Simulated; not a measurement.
**ClFH5NSi2: a spread of methods and bases**

Aim: run ClFH5NSi2 under a spread of inputs, and see what each costs and gives.

Method: the settings change from run to run; program: unnamed code, Gaussian basis.

## (1) The relaxed structure

An earlier PBE0-D4 in a triple-zeta def2 set relaxation fixed the geometry.

SMILES `N[Si](F)([SiH3])Cl`, 10 atoms, charge 0, spin multiplicity 1.

Atoms are counted from 1 here; the program's logs count them from 0.

Bond lengths: N1–Si2 1.695 Å, N1–H6 1.009 Å, N1–H7 1.007 Å, Si2–F3 1.595 Å, Si2–Si4 2.334 Å, Si2–Cl5 2.065 Å, Si4–H8 1.488 Å, Si4–H9 1.484 Å, Si4–H10 1.486 Å. Angles: Si2–N1–H6 120.6°, Si2–N1–H7 120.3°, H6–N1–H7 111.5°, N1–Si2–F3 106.2°, N1–Si2–Si4 111.6°, N1–Si2–Cl5 114.3°, F3–Si2–Si4 112.4°, F3–Si2–Cl5 104.3°, Si4–Si2–Cl5 107.8°, Si2–Si4–H8 108.2°, Si2–Si4–H9 109.8°, Si2–Si4–H10 110.6°, H8–Si4–H9 109.3°, H8–Si4–H10 109.0°, H9–Si4–H10 109.9°.

## (2) wB97/cc-pVTZ

Options: multiplicity 3, restricted open-shell orbitals, a grid of angular degree 47, the search for lower states set to off.

in.yaml reads:

```yaml
crystal:
  periodic: [false, false, false]
  atoms:
    - {symbol: N, position_ang: [-0.929708, 1.467515, -0.432420]}
    - {symbol: Si, position_ang: [0.174781, 0.223516, -0.756286]}
    - {symbol: F, position_ang: [-0.299438, -0.449472, -2.122377]}
    - {symbol: Si, position_ang: [0.280567, -1.309380, 1.000924]}
    - {symbol: Cl, position_ang: [2.096264, 0.871233, -1.146022]}
    - {symbol: H, position_ang: [-1.226992, 2.094382, -1.164627]}
    - {symbol: H, position_ang: [-0.936684, 1.920053, 0.467318]}
    - {symbol: H, position_ang: [0.563108, -0.559491, 2.254934]}
    - {symbol: H, position_ang: [1.373875, -2.282969, 0.754963]}
    - {symbol: H, position_ang: [-1.012674, -2.026685, 1.146494]}
basis:
  gaussian: {orbitals: cc-pVTZ, final_grid: {core_spheres: 20, valence_spheres: 16, degree: 47}}
magnetization: {spin_polarized: false, initial_magnetization: 2}
hamiltonian: {xc: {name: wB97}}
scf: {lower_state_search: off}
```

The run is started by

```sh
$ dft run in.yaml --threads 4 --pin off --events-out ev --progress --plain --max-ram 10444MiB
```

Log, cut to the lines that bear on the results:

```text
Functional definition: wB97
  name "wB97"
  cite "Chai & Head-Gordon, J. Chem. Phys. 128, 084106 (2008) doi:10.1063/1.2834918"
  cite "Becke, J. Chem. Phys. 107, 8554 (1997) doi:10.1063/1.475007"
[...]
  # The coefficients of nought are those of the uniform gas.
[...]
      + integral(e_c_pw_opposite_spin*poly(b97_u_opposite, 1, cos1, cos2, cos3, cos4))
[...]
1444 factors; their error is unknown
439 factors; integrals over basis functions are off by at most 2.7e-5 eV
[...]
mean field -32565.70742693 eV, -1196.7676741102 hartree, gradient 7.9e-6 eV, S^2 2.000000; 0 other end points of the search recorded, 0 dependent functions left out
reference -32565.70741728 eV, -1196.7676737559 hartree; 34, 32 occupied and 198, 200 virtual orbitals, 1444 factors
Total energy: -32565.70741728 eV, -1196.7676737559 hartree
Checks for a lower state left out: stability, starts, cluster_reference, orbital_swaps, neighbouring_geometries, increment
```

Run time: 7.5 s. Hardware: 4 threads of Arm Neoverse V2, shared host; peak memory 0.46 GiB.

## (3) wB97X/aug-cc-pVTZ

in.yaml: that of step 2 with these lines changed.

```diff
@@ -14,5 +14,4 @@
 basis:
-  gaussian: {orbitals: cc-pVTZ, final_grid: {core_spheres: 20, valence_spheres: 16, degree: 47}}
-magnetization: {spin_polarized: false, initial_magnetization: 2}
-hamiltonian: {xc: {name: wB97}}
-scf: {lower_state_search: off}
+  gaussian: {orbitals: aug-cc-pVTZ}
+hamiltonian: {xc: {name: wB97X}}
+output: {forces: true}
```

Launched as before.

Log:

```text
Functional definition: wB97X
  name "wB97X"
  cite "Chai & Head-Gordon, J. Chem. Phys. 128, 084106 (2008) doi:10.1063/1.2834918"
  cite "Becke, J. Chem. Phys. 107, 8554 (1997) doi:10.1063/1.475007"
  parameter omega = 0.3/bohr
  parameter cx = 0.157706
  parameter cx1 = 0.726479
  parameter cx2 = 1.04760
  parameter cx3 = -5.70635
  parameter cx4 = 13.2794
  parameter css1 = -4.33879
  parameter css2 = 18.2308
  parameter css3 = -31.7430
  parameter css4 = 17.2901
  parameter cos1 = 2.37031
  parameter cos2 = -11.3995
  parameter cos3 = 6.58405
  parameter cos4 = -3.78132
  # The coefficients of nought are those of the uniform gas.
  exchange = spin_sum(e_x_unif_sr(omega)*poly(b97_u_x, 1 - cx, cx1, cx2, cx3, cx4)) + cx*exact_x_sr(omega)
      + exact_x_lr(omega)
  correlation = spin_sum(e_c_pw_same_spin*poly(b97_u_same, 1, css1, css2, css3, css4))
      + integral(e_c_pw_opposite_spin*poly(b97_u_opposite, 1, cos1, cos2, cos3, cos4))
1758 factors; their error is unknown
559 factors; integrals over basis functions are off by at most 1.8e-5 eV
mean field evaluation 1: about -32566.1330 eV, gradient 5.9e1 eV
mean field evaluation 2: about -32566.4531 eV, gradient 5.9e1 eV
mean field evaluation 4: about -32572.0456 eV, gradient 2.2e0 eV
mean field evaluation 8: about -32572.0561 eV, gradient 3.3e-2 eV
mean field evaluation 16: about -32572.1022 eV, gradient 5.0e-5 eV
mean field -32572.10218513 eV, -1197.0026771399 hartree, gradient 2.9e-5 eV, S^2 0.000000; 0 other end points of the search recorded, 0 dependent functions left out
the calculation of the forces begins
reference -32572.10212646 eV, -1197.0026749835 hartree; 33, 33 occupied and 324, 324 virtual orbitals, 1758 factors
Total energy: -32572.10212646 eV, -1197.0026749835 hartree
Atom 0 at    -0.929708     1.467515    -0.432420 Å, force    -0.103136     0.243401     0.021723 eV/Å
Atom 1 at     0.174781     0.223516    -0.756286 Å, force     0.087521    -0.055563     0.357089 eV/Å
Atom 2 at    -0.299438    -0.449472    -2.122377 Å, force    -0.107026    -0.172484    -0.366080 eV/Å
Atom 3 at     0.280567    -1.309380     1.000924 Å, force     0.012422    -0.056225     0.052424 eV/Å
Atom 4 at     2.096264     0.871233    -1.146022 Å, force     0.122123     0.057953    -0.037891 eV/Å
Atom 5 at    -1.226992     2.094382    -1.164627 Å, force     0.009756    -0.038088     0.060279 eV/Å
Atom 6 at    -0.936684     1.920053     0.467318 Å, force    -0.020019    -0.016147    -0.049032 eV/Å
Atom 7 at     0.563108    -0.559491     2.254934 Å, force    -0.007915    -0.011524    -0.031851 eV/Å
Atom 8 at     1.373875    -2.282969     0.754963 Å, force    -0.026284     0.024916     0.003797 eV/Å
Atom 9 at    -1.012674    -2.026685     1.146494 Å, force     0.032557     0.023760    -0.010459 eV/Å
Dipole moment:    -0.254225     0.243430     0.345400 e Å
```

Wall time 21 s (4 threads of Arm Neoverse V2, shared host); peak memory 2.1 GiB.

Largest force 0.419 eV/Å, dipole 2.37 D.

## (4) RPA/def2-TZVP

Set apart from the defaults: charge +1, multiplicity 2, restricted open-shell orbitals, high accuracy.

in.yaml: that of step 3 with these lines changed.

```diff
@@ -14,4 +14,7 @@
 basis:
-  gaussian: {orbitals: aug-cc-pVTZ}
-hamiltonian: {xc: {name: wB97X}}
-output: {forces: true}
+  gaussian: {orbitals: def2-TZVP}
+total_charge: 1
+magnetization: {spin_polarized: false, initial_magnetization: 1}
+hamiltonian: {xc: {name: HF}}
+correlation: {method: rpa}
+accuracy: high
```

Same command.

Log, cut to the lines that bear on the results:

```text
Functional definition: HF
  name "HF"
  cite "Fock, Z. Phys. 61, 126 (1930) doi:10.1007/BF01340294"
  parent pbe
[...]
3591 factors; integrals over basis functions are off by at most 1.7e-8 eV
[...]
mean field -32492.61494257 eV, -1194.0815748539 hartree, gradient 2.7e-8 eV, S^2 0.750000; 6 other end points of the search recorded, 0 dependent functions left out
[...]
17 core orbitals not correlated: weight in the atoms' cores, before any rotation towards them, 1.000 or more for the frozen orbitals, at most 0.000 for the correlated occupied ones
reference -32492.61494257 eV, -1194.0815748539 hartree; 16, 15 occupied and 170, 171 virtual orbitals, 3591 factors
Total energy: -32519.86348909 eV, -1195.0829404688 hartree
```

Run time: 48 s. Hardware: 4 threads of Arm Neoverse V2, shared host; peak memory 1.5 GiB.

## (5) B2GP-PLYP/cc-pVTZ-DK

in.yaml: that of step 4 with these lines changed.

```diff
@@ -14,7 +14,4 @@
 basis:
-  gaussian: {orbitals: def2-TZVP}
-total_charge: 1
-magnetization: {spin_polarized: false, initial_magnetization: 1}
-hamiltonian: {xc: {name: HF}}
-correlation: {method: rpa}
-accuracy: high
+  gaussian: {orbitals: cc-pVTZ-DK}
+hamiltonian: {xc: {name: B2GP-PLYP}}
+output: {forces: true}
```

Launched as before.

Log, cut to the lines that bear on the results:

```text
Functional definition: B2GP-PLYP
  name "B2GP-PLYP"
  cite "Karton, Tarnopolsky, Lamère, Schatz & Martin, J. Phys. Chem. A 112, 12868 (2008) doi:10.1021/jp801805p"
  cite "Becke, Phys. Rev. A 38, 3098 (1988) doi:10.1103/PhysRevA.38.3098"
  cite "Lee, Yang & Parr, Phys. Rev. B 37, 785 (1988) doi:10.1103/PhysRevB.37.785"
[...]
1358 factors; integrals over basis functions are off by at most 1.4e-3 eV
[...]
mean field -32620.95412704 eV, -1198.7979528917 hartree, gradient 4.6e-6 eV, S^2 0.000000; 0 other end points of the search recorded, 0 dependent functions left out
17 core orbitals not correlated: weight in the atoms' cores, before any rotation towards them, 1.000 or more for the frozen orbitals, at most 0.000 for the correlated occupied ones
reference -32620.95426697 eV, -1198.7979580341 hartree; 16, 16 occupied and 199, 199 virtual orbitals, 1358 factors
[...]
Relativity: scalar
Atom 0 at    -0.929708     1.467515    -0.432420 Å, force    -0.153242     0.214117     0.042867 eV/Å
Atom 1 at     0.174781     0.223516    -0.756286 Å, force    -0.004386    -0.054842     0.199981 eV/Å
Atom 2 at    -0.299438    -0.449472    -2.122377 Å, force    -0.078289    -0.104450    -0.224531 eV/Å
Atom 3 at     0.280567    -1.309380     1.000924 Å, force     0.011070    -0.116692     0.141669 eV/Å
Atom 4 at     2.096264     0.871233    -1.146022 Å, force     0.198982     0.072982    -0.048223 eV/Å
Atom 5 at    -1.226992     2.094382    -1.164627 Å, force     0.040591    -0.059155     0.106998 eV/Å
Atom 6 at    -0.936684     1.920053     0.467318 Å, force    -0.003817    -0.028374    -0.121358 eV/Å
Atom 7 at     0.563108    -0.559491     2.254934 Å, force    -0.029389    -0.079446    -0.117030 eV/Å
Atom 8 at     1.373875    -2.282969     0.754963 Å, force    -0.112239     0.089737     0.029744 eV/Å
Atom 9 at    -1.012674    -2.026685     1.146494 Å, force     0.130719     0.066122    -0.010118 eV/Å
Dipole moment:    -0.265930     0.260645     0.325799 e Å
```

Run time: 14 s. Hardware: 4 threads of Arm Neoverse V2, shared host; peak memory 0.75 GiB.

Largest force 0.267 eV/Å, dipole 2.38 D.

## (6) r2SCAN0/ANO-RCC-VTZP

Set apart from the defaults: charge -1, multiplicity 2, restricted open-shell orbitals, atoms shaken by 0.08 Å, relativity set to scalar.

in.yaml reads:

```yaml
crystal:
  periodic: [false, false, false]
  atoms:
    - {symbol: N, position_ang: [-0.990122, 1.435309, -0.337459]}
    - {symbol: Si, position_ang: [0.088064, 0.222622, -0.833317]}
    - {symbol: F, position_ang: [-0.352116, -0.484012, -2.018234]}
    - {symbol: Si, position_ang: [0.365726, -1.423681, 1.026835]}
    - {symbol: Cl, position_ang: [2.019481, 0.941119, -1.219351]}
    - {symbol: H, position_ang: [-1.130225, 2.225576, -1.081039]}
    - {symbol: H, position_ang: [-0.983743, 1.837462, 0.472704]}
    - {symbol: H, position_ang: [0.545206, -0.647519, 2.200812]}
    - {symbol: H, position_ang: [1.361791, -2.233977, 0.620608]}
    - {symbol: H, position_ang: [-1.037692, -2.048558, 1.143035]}
basis:
  gaussian: {orbitals: ANO-RCC-VTZP}
total_charge: -1
magnetization: {spin_polarized: false, initial_magnetization: 1}
hamiltonian: {xc: {name: r2SCAN0}, pseudopotentials: {relativity: scalar}}
output: {forces: true}
```

The command is unchanged.

Log, cut to the lines that bear on the results:

```text
Functional definition: r2SCAN0
  name "r2SCAN0"
  cite "Bursch, Neugebauer, Ehlert & Grimme, J. Chem. Phys. 156, 134105 (2022) doi:10.1063/5.0086040"
  cite "Furness, Kaplan, Ning, Perdew & Sun, J. Phys. Chem. Lett. 11, 8208 (2020) doi:10.1021/acs.jpclett.0c02405"
  cite "Furness, Kaplan, Ning, Perdew & Sun, J. Phys. Chem. Lett. 11, 9248 (2020) doi:10.1021/acs.jpclett.0c03077"
  parent r2scan
[...]
1829 factors; their error is unknown
[...]
mean field -32641.48753436 eV, -1199.5525416929 hartree, gradient 1.2e-5 eV, S^2 0.750000; 12 other end points of the search recorded, 0 dependent functions left out
[...]
reference -32641.48756785 eV, -1199.5525429235 hartree; 34, 33 occupied and 198, 199 virtual orbitals, 1829 factors
Total energy: -32641.48756785 eV, -1199.5525429235 hartree
Relativity: scalar
Atom 0 at    -0.990122     1.435309    -0.337459 Å, force    -0.233335    -1.199879    -8.371606 eV/Å
Atom 1 at     0.088064     0.222622    -0.833317 Å, force     2.284936     2.969231     8.461683 eV/Å
Atom 2 at    -0.352116    -0.484012    -2.018234 Å, force    -2.295384    -3.370860    -6.533163 eV/Å
Atom 3 at     0.365726    -1.423681     1.026835 Å, force    -4.015434     2.608642    -1.514675 eV/Å
Atom 4 at     2.019481     0.941119    -1.219351 Å, force     0.009374    -0.076050    -0.283634 eV/Å
Atom 5 at    -1.130225     2.225576    -1.081039 Å, force     0.112587    -1.651114     1.566858 eV/Å
Atom 6 at    -0.983743     1.837462     0.472704 Å, force     0.193052     2.674368     6.056142 eV/Å
Atom 7 at     0.545206    -0.647519     2.200812 Å, force     0.512080     0.443519     1.172505 eV/Å
Atom 8 at     1.361791    -2.233977     0.620608 Å, force     2.486523    -2.338066    -0.541870 eV/Å
Atom 9 at    -1.037692    -2.048558     1.143035 Å, force     0.945600    -0.059791    -0.012240 eV/Å
Dipole moment:     0.931807    -1.063734    -0.500102 e Å
```

Wall time 66 s (4 threads of Arm Neoverse V2, shared host); peak memory 1.6 GiB.

Largest force 9.254 eV/Å.

(Continued in part 2 of 2.)
